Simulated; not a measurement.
# SiGeH4+ (doublet): correlated methods under varied settings

What do other methods and options give for SiGeH4+ (doublet) at this geometry, and how long do they take?

Computed with an electronic-structure code, Gaussian basis. Level: the settings change from run to run.

10 further runs of the same task are left out: 3 that didn't finish, 7 set aside as unsound or not needed.

### 1 The system

The geometry is a PBE0/def2-TZVP stationary point (not a proven minimum) of the parent state, kept for this charge and spin. No spin-orbit coupling is included. The filled d shell of Ge may be among the frozen orbitals whatever the setting's name suggests; the logs give the count.

6 atoms, charge 1, spin multiplicity 2.

Atoms are counted from 1 here; the program's logs count them from 0.

Bond lengths: Si1–Ge2 2.430 Å, Si1–H3 1.526 Å, Ge2–H4 1.541 Å, Ge2–H5 1.545 Å, Ge2–H6 1.544 Å. Angles: Ge2–Si1–H3 88.8°, Si1–Ge2–H4 114.3°, Si1–Ge2–H5 109.5°, Si1–Ge2–H6 110.7°, H4–Ge2–H5 107.4°, H4–Ge2–H6 107.5°, H5–Ge2–H6 107.0°.

### 2 MP2 on UHF/6-31G

in.yaml reads:

```yaml
crystal:
  periodic: [false, false, false]
  atoms:
    - {symbol: Si, position_ang: [-0.000654, -0.093078, 1.769086]}
    - {symbol: Ge, position_ang: [-0.000135, 0.013219, -0.658153]}
    - {symbol: H, position_ang: [0.002033, 1.432640, 1.804104]}
    - {symbol: H, position_ang: [-0.031486, -1.361054, -1.353967]}
    - {symbol: H, position_ang: [1.269853, 0.747832, -1.142672]}
    - {symbol: H, position_ang: [-1.212415, 0.821483, -1.170072]}
basis:
  gaussian: {orbitals: 6-31G}
total_charge: 1
magnetization: {spin_polarized: true, initial_magnetization: 1}
hamiltonian: {pseudopotentials: {relativity: scalar}}
correlation: {method: mp2, electrons: outside_noble_gas}
scf: {lower_state_search: off}
output: {forces: true}
```

Run with:

```
dft run in.yaml --threads 1 --pin off --events-out ev --progress --plain --max-ram 2393MiB
```

The log of the run, shortened:

```text
Functional definition: HF
  name "HF"
  cite "Fock, Z. Phys. 61, 126 (1930) doi:10.1007/BF01340294"
  parent pbe
[...]
524 factors; integrals over basis functions are off by at most 4.3e-4 eV
[...]
mean field -64866.07491934 eV, -2383.7842854810 hartree, gradient 7.7e-6 eV, S^2 0.759762; 0 other end points of the search recorded, 0 dependent functions left out
19 core orbitals not correlated: weight in the atoms' cores, before any rotation towards them, 0.999 or more for the frozen orbitals, at most 0.001 for the correlated occupied ones
reference -64866.07491934 eV, -2383.7842854810 hartree; 6, 5 occupied and 25, 26 virtual orbitals, 524 factors
second order -2.35714266 eV of doubles, -0.00000000 eV of singles
[...]
Total energy: -64868.43206200 eV, -2383.8709088759 hartree
Relativity: scalar
Atom 0 at    -0.000654    -0.093078     1.769086 Å, force    -0.006340     0.890119    -0.279412 eV/Å
Atom 1 at    -0.000135     0.013219    -0.658153 Å, force     0.022942    -1.008170    -2.526556 eV/Å
Atom 2 at     0.002033     1.432640     1.804104 Å, force     0.004765     0.008113     1.078121 eV/Å
Atom 3 at    -0.031486    -1.361054    -1.353967 Å, force    -0.004262     0.011420     0.358929 eV/Å
Atom 4 at     1.269853     0.747832    -1.142672 Å, force     0.113513     0.044855     0.676583 eV/Å
Atom 5 at    -1.212415     0.821483    -1.170072 Å, force    -0.130618     0.053662     0.692335 eV/Å
Dipole moment:    -0.002625    -0.020116     1.042651 e Å
Checks for a lower state left out: starts, cluster_reference, orbital_swaps, neighbouring_geometries, increment
```

Wall time 2.1 s (1 thread of Intel Xeon Platinum 8259CL at 2.50GHz, shared host).

From the report: ⟨S²⟩ of the determinant 0.760 (pure doublet: 0.75).

### 3 MP2 on UHF/def2-SVP

in.yaml, as its differences from that of step 2:

```diff
@@ -10,8 +10,6 @@
 basis:
-  gaussian: {orbitals: 6-31G}
+  gaussian: {orbitals: def2-SVP}
 total_charge: 1
 magnetization: {spin_polarized: true, initial_magnetization: 1}
-hamiltonian: {pseudopotentials: {relativity: scalar}}
 correlation: {method: mp2, electrons: outside_noble_gas}
-scf: {lower_state_search: off}
 output: {forces: true}
```

Launched as before.

The log of the run, shortened:

```text
Functional definition: HF
  name "HF"
  cite "Fock, Z. Phys. 61, 126 (1930) doi:10.1007/BF01340294"
  parent pbe
[...]
687 factors; integrals over basis functions are off by at most 1.3e-3 eV
[...]
mean field -64379.64438450 eV, -2365.9082930402 hartree, gradient 2.7e-6 eV, S^2 0.769377; 0 other end points of the search recorded, 0 dependent functions left out
19 core orbitals not correlated: weight in the atoms' cores, before any rotation towards them, 1.000 or more for the frozen orbitals, at most 0.000 for the correlated occupied ones
reference -64379.64438450 eV, -2365.9082930402 hartree; 6, 5 occupied and 45, 46 virtual orbitals, 687 factors
second order -4.28785756 eV of doubles, -0.00000000 eV of singles
[...]
Total energy: -64383.93224206 eV, -2366.0658688990 hartree
Atom 0 at    -0.000654    -0.093078     1.769086 Å, force    -0.003815     1.379931    -0.465652 eV/Å
Atom 1 at    -0.000135     0.013219    -0.658153 Å, force     0.021124    -0.948103    -2.373036 eV/Å
Atom 2 at     0.002033     1.432640     1.804104 Å, force     0.003753    -0.531646     0.961055 eV/Å
Atom 3 at    -0.031486    -1.361054    -1.353967 Å, force    -0.001903     0.074609     0.413319 eV/Å
Atom 4 at     1.269853     0.747832    -1.142672 Å, force     0.048903     0.009680     0.724435 eV/Å
Atom 5 at    -1.212415     0.821483    -1.170072 Å, force    -0.068063     0.015529     0.739877 eV/Å
Dipole moment:    -0.002490    -0.023858     1.013686 e Å
```

Wall time 3.5 s (1 thread of Intel Xeon Platinum 8259CL at 2.50GHz, shared host).

From the report: ⟨S²⟩ of the determinant 0.769 (pure doublet: 0.75).

### 4 HF/cc-pVDZ

in.yaml, as its differences from that of step 3:

```diff
@@ -10,6 +10,6 @@
 basis:
-  gaussian: {orbitals: def2-SVP}
+  gaussian: {orbitals: cc-pVDZ}
 total_charge: 1
-magnetization: {spin_polarized: true, initial_magnetization: 1}
-correlation: {method: mp2, electrons: outside_noble_gas}
-output: {forces: true}
+magnetization: {spin_polarized: false, initial_magnetization: 1}
+hamiltonian: {xc: hf}
+output: {forces: true, orbitals: {seedname: orbitals}}
```

Same command.

The log of the run, shortened:

```text
Functional definition: HF
  name "HF"
  cite "Fock, Z. Phys. 61, 126 (1930) doi:10.1007/BF01340294"
  parent pbe
[...]
683 factors; integrals over basis functions are off by at most 1.3e-3 eV
[...]
mean field -64388.40856060 eV, -2366.2303705713 hartree, gradient 2.6e-5 eV, S^2 0.750000; 0 other end points of the search recorded, 0 dependent functions left out
[...]
reference -64388.40856060 eV, -2366.2303705713 hartree; 25, 24 occupied and 40, 41 virtual orbitals, 683 factors
Total energy: -64388.40856060 eV, -2366.2303705713 hartree
Atom 0 at    -0.000654    -0.093078     1.769086 Å, force    -0.007524     1.517908    -0.502884 eV/Å
Atom 1 at    -0.000135     0.013219    -0.658153 Å, force     0.032358    -0.993662    -2.706695 eV/Å
Atom 2 at     0.002033     1.432640     1.804104 Å, force     0.004679    -0.556624     1.122659 eV/Å
Atom 3 at    -0.031486    -1.361054    -1.353967 Å, force    -0.003603     0.094299     0.456120 eV/Å
Atom 4 at     1.269853     0.747832    -1.142672 Å, force    -0.011508    -0.031349     0.804628 eV/Å
Atom 5 at    -1.212415     0.821483    -1.170072 Å, force    -0.014401    -0.030572     0.826171 eV/Å
Dipole moment:    -0.003563    -0.054410     1.100090 e Å
```

Wall time 2.2 s (1 thread of Intel Xeon Platinum 8259CL at 2.50GHz, shared host).

### 5 HF/STO-3G

in.yaml, as its differences from that of step 4:

```diff
@@ -10,3 +10,3 @@
 basis:
-  gaussian: {orbitals: cc-pVDZ}
+  gaussian: {orbitals: STO-3G}
 total_charge: 1
```

The command is unchanged.

The log of the run, shortened:

```text
Functional definition: HF
  name "HF"
  cite "Fock, Z. Phys. 61, 126 (1930) doi:10.1007/BF01340294"
  parent pbe
[...]
328 factors; integrals over basis functions are off by at most 2.8e-5 eV
[...]
mean field -63658.93163539 eV, -2339.4225880268 hartree, gradient 2.4e-5 eV, S^2 0.750000; 0 other end points of the search recorded, 0 dependent functions left out
[...]
reference -63658.93163539 eV, -2339.4225880268 hartree; 25, 24 occupied and 6, 7 virtual orbitals, 328 factors
Total energy: -63658.93163539 eV, -2339.4225880268 hartree
Atom 0 at    -0.000654    -0.093078     1.769086 Å, force    -0.011969     3.042168    -1.928452 eV/Å
Atom 1 at    -0.000135     0.013219    -0.658153 Å, force     0.084660    -0.895744    -3.587373 eV/Å
Atom 2 at     0.002033     1.432640     1.804104 Å, force     0.001408    -1.877409     1.433747 eV/Å
Atom 3 at    -0.031486    -1.361054    -1.353967 Å, force     0.029427     1.642272     1.313955 eV/Å
Atom 4 at     1.269853     0.747832    -1.142672 Å, force    -1.499342    -0.914606     1.353068 eV/Å
Atom 5 at    -1.212415     0.821483    -1.170072 Å, force     1.395816    -0.996681     1.415054 eV/Å
Dipole moment:    -0.003863    -0.082860     1.258516 e Å
```

Wall time 0.51 s (1 thread of Intel Xeon Platinum 8259CL at 2.50GHz, shared host).

### 6 MP2 on UHF/cc-pVDZ

in.yaml, as its differences from that of step 5:

```diff
@@ -10,6 +10,7 @@
 basis:
-  gaussian: {orbitals: STO-3G}
+  gaussian: {orbitals: cc-pVDZ}
 total_charge: 1
-magnetization: {spin_polarized: false, initial_magnetization: 1}
-hamiltonian: {xc: hf}
-output: {forces: true, orbitals: {seedname: orbitals}}
+magnetization: {spin_polarized: true, initial_magnetization: 1}
+correlation: {method: mp2, electrons: valence}
+accuracy: high
+scf: {lower_state_search: off}
```

The command is unchanged.

The log of the run, shortened:

```text
Functional definition: HF
  name "HF"
  cite "Fock, Z. Phys. 61, 126 (1930) doi:10.1007/BF01340294"
  parent pbe
[...]
1460 factors; integrals over basis functions are off by at most 4.6e-9 eV
[...]
mean field -64388.51253351 eV, -2366.2341915050 hartree, gradient 1.8e-8 eV, S^2 0.770550; 0 other end points of the search recorded, 0 dependent functions left out
14 core orbitals not correlated: weight in the atoms' cores, before any rotation towards them, 1.000 or more for the frozen orbitals, at most 0.000 for the correlated occupied ones
reference -64388.51253351 eV, -2366.2341915050 hartree; 11, 10 occupied and 40, 41 virtual orbitals, 1460 factors
second order -4.83603418 eV of doubles, -0.00000000 eV of singles
Total energy: -64393.34856768 eV, -2366.4119124830 hartree
Checks for a lower state left out: stability, starts, cluster_reference, orbital_swaps, neighbouring_geometries, increment
```

Run time: 3.4 s. Hardware: 1 thread of Intel Xeon Platinum 8259CL at 2.50GHz, shared host.

From the report: ⟨S²⟩ of the determinant 0.771 (pure doublet: 0.75).

### 7 CCSD on UHF/cc-pVDZ

in.yaml, as its differences from that of step 6:

```diff
@@ -13,3 +13,3 @@
 magnetization: {spin_polarized: true, initial_magnetization: 1}
-correlation: {method: mp2, electrons: valence}
+correlation: {method: ccsd, electrons: valence}
 accuracy: high
```

Launched as before.

The log of the run, shortened:

```text
Functional definition: HF
  name "HF"
  cite "Fock, Z. Phys. 61, 126 (1930) doi:10.1007/BF01340294"
  parent pbe
[...]
1460 factors; integrals over basis functions are off by at most 4.6e-9 eV
[...]
mean field -64388.51253351 eV, -2366.2341915050 hartree, gradient 1.8e-8 eV, S^2 0.770550; 0 other end points of the search recorded, 0 dependent functions left out
14 core orbitals not correlated: weight in the atoms' cores, before any rotation towards them, 1.000 or more for the frozen orbitals, at most 0.000 for the correlated occupied ones
reference -64388.51253351 eV, -2366.2341915050 hartree; 11, 10 occupied and 40, 41 virtual orbitals, 1460 factors
second order -4.83603418 eV of doubles, -0.00000000 eV of singles
cycle   1  -5.63711779 eV  change   -8.0e-1 eV  update   8.1e-2
[...]
cycle  28  -6.03563179 eV  change  -9.3e-10 eV  update   2.4e-9
Total energy: -64394.54816529 eV, -2366.4559968821 hartree
Checks for a lower state left out: stability, starts, cluster_reference, orbital_swaps, neighbouring_geometries, increment
```

Run time: 13 s. Hardware: 1 thread of Intel Xeon Platinum 8259CL at 2.50GHz, shared host; peak memory 0.36 GiB.

From the report: ⟨S²⟩ of the determinant 0.771 (pure doublet: 0.75); correlation -6.0356 eV; T1 0.015; largest double amplitude 0.04.

### 8 All runs side by side

Where basis and cores are those of an earlier UCCSDT(Q)/cc-pVDZ run (-64394.1768 eV), and the state is the same kind, the miss against it is given.

```
                            level         correlated  functions  energy (eV)  from UCCSDT(Q) (meV)    time
MP2 on UHF/6-31G (relativity set)  outside noble gas         50  -64868.4321                         2.1 s
              MP2 on UHF/def2-SVP  outside noble gas         70  -64383.9322                         3.5 s
                       HF/cc-pVDZ                            65  -64388.4086                5768.2   2.2 s
                        HF/STO-3G                            31  -63658.9316                        0.51 s
               MP2 on UHF/cc-pVDZ            valence         65  -64393.3486                         3.4 s
              CCSD on UHF/cc-pVDZ            valence         65  -64394.5482                          13 s
```

### 9 Outcome

| quantity | value |
| --- | --- |
| runs | 6 |
| quickest | HF/STO-3G, 0.51 s |
| slowest | CCSD on UHF/cc-pVDZ, 13 s |

What this shows: Total energies in different bases, with other cores or another treatment of relativity can't be set against each other. CCSD on UHF/cc-pVDZ took 26 times as long as HF/STO-3G; the jobs differ in more than the method. Hartree-Fock, CASSCF and CASCI lack dynamic correlation by design.
